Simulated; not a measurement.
# AlPd2: from a guess to a relaxed structure, part 2 of 2

Where does this trial cell of AlPd2 go when cell and atoms are let free?

DFT PBE, scalar-relativistic, plane waves, PAW. Earlier steps stand in the parts before.

## (4) Spin check on a coarse mesh

Contents of input.yaml:

```yaml
crystal:
  lattice:
    - [4.4368848027, 0.0, 0.0]
    - [-2.2184424013, 3.8424549528, 0.0]
    - [0.0, 0.0, 2.7350813043]
  atoms:
    - { symbol: Al, position: [0.0, 0.0, 0.0] }
    - { symbol: Pd, position: [0.6666666667, 0.3333333333, 0.5], spin: 1.0 }
    - { symbol: Pd, position: [0.3333333333, 0.6666666667, 0.5], spin: 1.0 }
basis:
  ecutwfc: 420
kpoints:
  mp_grid: { grid: [6, 6, 6] }
hamiltonian:
  xc: pbe
scf:
  occupations: { method: gaussian, width: 0.1 }
  lower_state_search: "off"
output:
  forces: true
  stress: true
  eigenvalues: true
  populations: true
magnetization:
  spin_polarized: true
```

The run is started by

```console
> dft run input.yaml --threads 1 --pin off --max-ram 2560MiB --backend cpu --events-out ev --progress --plain --runs-dir out
```

Standard output, cut to the lines that bear on the results:

```text
[...]
SCF converged after 16 iterations
Magnetization: 0.0000 μB (19.5000 up, 19.5000 down)
Absolute magnetization: 0.0000 μB (∫|ρ↑−ρ↓|, with the PAW one-centre terms)
Spin contamination: 0.0000 ħ² per cell (⟨S²⟩ above its minimum at these occupations)
Per-site moments (μB) at R_I (Å): [(5.245915834891958e-7, 1.1282210380237498), (-6.046731658349851e-7, 1.0566751120204545), (-6.046731660464715e-7, 1.0566751120204545)]
Free energy (F): -14484.388619 eV
[...]
E sigma→0 (E₀):  -14484.382324 eV
Entropy (-TS):   -0.012590 eV (-4.197 meV/atom)
Fermi energy:    15.491403 eV
[...]
--- Forces (eV/Å), atoms counted from 1 ---
  atom   1  Al     0.00000000    -0.00000000     0.00000000
  atom   2  Pd     0.00000000    -0.00000000     0.00000000
  atom   3  Pd    -0.00000000     0.00000000     0.00000000
[...]
--- Stress (GPa, compression-positive) ---
       -0.135066       0.000000       0.000000
        0.000000      -0.135066       0.000000
        0.000000       0.000000      -0.043064
  P = ⅓ Tr σ = -0.1044 GPa (-1.044 kbar)
--- Band table (eV; the first three rows and the last of 56) ---
  k-point 0 ↑: bands = ["-68.8633", "-68.7926", "-34.7644", "-34.7644", "-34.4557", "-34.4557", "-34.4159", "-34.3538", "6.4341", "10.7712", "11.2479", "11.2479", "11.9617", "12.2545", "12.2545", "13.4160", "13.4160", "14.5337", "14.5337", "17.5383", "18.9894", "18.9894", "19.5498", [...]
--- Löwdin populations: 3 sites ---
  site symbol       q [e]    m [muB]
     0     Al      3.9160     0.0000
     1     Pd     17.3731    -0.0000
     2     Pd     17.3731    -0.0000
  spilling = 0.008660 (of n_electrons = 39.000000)
```

Run time: 6.7 s. Hardware: 1 thread of Intel Xeon Platinum 8259CL at 2.50GHz (Skylake/Cascade Lake), shared host; peak memory 0.39 GiB.

Per atom:

| atom | Löwdin electrons |
| --- | --- |
| Al1 | 3.92 |
| Pd2 | 17.37 |
| Pd3 | 17.37 |

The Löwdin counts miss 0.34 of the 39 electrons, which the atomic orbitals do not span, so they are no charges.

The same cell is solved with trial moments on Pd. The largest site moment that stays is 0.00 μB and the cell's total 0.00 μB. The workflow keeps spin only above 0.25 μB on a site, so the next run goes without spin.

## (5) Final relaxation

The end of the coarse run is made exact in the group found at a tolerance of 0.06 Å and reduced to its primitive cell.

Contents of input.yaml:

```yaml
crystal:
  lattice:
    - [4.4368848027, 0.0, 0.0]
    - [-2.2184424013, 3.8424549528, 0.0]
    - [0.0, 0.0, 2.7350813043]
  atoms:
    - { symbol: Al, position: [0.0, 0.0, 0.0] }
    - { symbol: Pd, position: [0.6666666667, 0.3333333333, 0.5] }
    - { symbol: Pd, position: [0.3333333333, 0.6666666667, 0.5] }
basis:
  ecutwfc: 420
kpoints:
  mp_grid: { grid: [12, 12, 16] }
hamiltonian:
  xc: pbe
scf:
  occupations: { method: gaussian, width: 0.1 }
output:
  forces: true
  stress: true
  eigenvalues: true
relax:
  adjacent_minimum: "off"
  f_tol: 0.01
  max_steps: 80
  cell: { stress_tol: 0.05 }
```

The run is started by

```console
> dft run input.yaml --threads 1 --pin off --max-ram 2560MiB --backend cpu --events-out ev --progress --plain --runs-dir out
```

Standard output, cut to the lines that bear on the results:

```text
Warning: RAYON_NUM_THREADS=1 ignored (pool sized by the plan → 1); use --threads N
[...]
[... 4 set-up lines as earlier in the session ...]
[...]
Crystal: 3 atoms, lattice volume = 46.629 Å³
Basis set: ecut = 420 eV, 939 PW (Γ), exchange–correlation on 60×60×40 points (8 copies of the dense FFT grid, shifted against one another)
Bands: 24, of which v1, the nominal top of the filled ones, is band 20 counted from 1 (19 counted from 0)
[... 1 set-up line as earlier in the session ...]
Space group: P6/mmm (ITA 191), of the structure as read, at distance tolerance 3.6e-5 Å
k-points: 171 of 2304
[...]
SCF iter   1: F=—  HF=-14484.379718 eV  |F-HF|=—  |Δ(HF+E_count)|=         —  Δρ=2.87e-3  dr2=1.71e-3  ethr=1.77e-3  ⟨swp⟩=5.2  Hψ=17400  notcnv=0
[...]
  atom   3  Pd     0.00000000     0.00000000     0.00000000
[...]
--- Stress (GPa, compression-positive) ---
       -0.001257       0.000000      -0.000000
       -0.000000      -0.001257      -0.000000
       -0.000000      -0.000000       0.000344
  P = ⅓ Tr σ = -0.0007 GPa (-0.007 kbar)
--- Band table (eV; the first three rows and the last of 171) ---
[... band rows left out ...]
[...]
--- Relaxed structure (3 steps of the walk, 3 accepted, 1 SCFs on fresh bases) ---
  F+E_penalty+E_count = -14484.38080692 eV   max|allowed force component| = 4.934e-17 eV/Å   (the final SCF, on the basis selected at the relaxed cell)
  cell:  # Å, volume = 46.6790 Å³
    - [4.438108004862757, -2.8875424587231065e-11, 0.0]
    - [-2.219054002406372, 3.8435142769646564, 0.0]
    - [0.0, 0.0, 2.7365000644077693]
  atoms:
    - { symbol: Al, position: [5.705703910333158e-36, 4.176865155342748e-36, 0.0] }
    - { symbol: Pd, position: [0.6666666666666667, 0.33333333333333337, 0.5000000000000001] }
    - { symbol: Pd, position: [0.33333333333333337, 0.6666666666666667, 0.5000000000000001] }
```

Wall time 38 s (1 thread of Intel Xeon Platinum 8259CL at 2.50GHz (Skylake/Cascade Lake), shared host); peak memory 0.49 GiB.

Relaxation path:

| step | energy from step 1 (eV/cell) | largest force component (eV/Å) | pressure (GPa) | volume (Å³) |
| --- | --- | --- | --- | --- |
| 1 | 0.0000 | 0.0000 | 0.15 | 46.63 |
| 2 | 0.0000 | 0.0000 | -0.10 | 46.71 |
| 3 | 0.0000 | 0.0000 | 0.00 | 46.68 |
| 4 | 0.0000 | 0.0000 | 0.00 | 46.68 |

Step 1 is the start. Step 4 repeats the geometry before it on a plane-wave basis chosen anew for that cell, so its energy need not be comparable with the rows above.

|  | before | after | change |
| --- | --- | --- | --- |
| a (Å) | 4.437 | 4.438 | 0.0 % |
| b (Å) | 4.437 | 4.438 | 0.0 % |
| c (Å) | 2.735 | 2.737 | +0.1 % |
| volume (Å³/atom) | 15.54 | 15.56 | +0.1 % |
| shortest distance (Å) | 2.562 | 2.562 | 0.0 % |
| space group (0.01 Å) | P6/mmm | P6/mmm | same |

Forces and stress were held to the start's 24 operations: a distortion of lower symmetry was not tested.

## (6) Summary of results

What follows sums up all 2 parts. Changes of volume or cell count from the first structure of part 1.

| quantity | value |
| --- | --- |
| symmetry at the end (tolerance 0.05 Å) | space group P6/mmm (No. 191) |
| conventional cell | a = 4.438 Å, b = 4.438 Å, c = 2.737 Å, α = 90.00°, β = 90.00°, γ = 120.00° |
| volume | 15.56 Å³/atom |
| energy over the elements | -0.39 eV/atom |
| gap on the mesh | none (metal) |

The space group P6/mmm (No. 191) is kept, and the volume per atom grows by 26.5 % from the first guess. A negative formation energy is needed for stability but isn't enough; other structures and compounds were not set against it here. No finished test with a distortion of lower symmetry is shown, so the end may be a saddle point. Other magnetic orders were not searched.
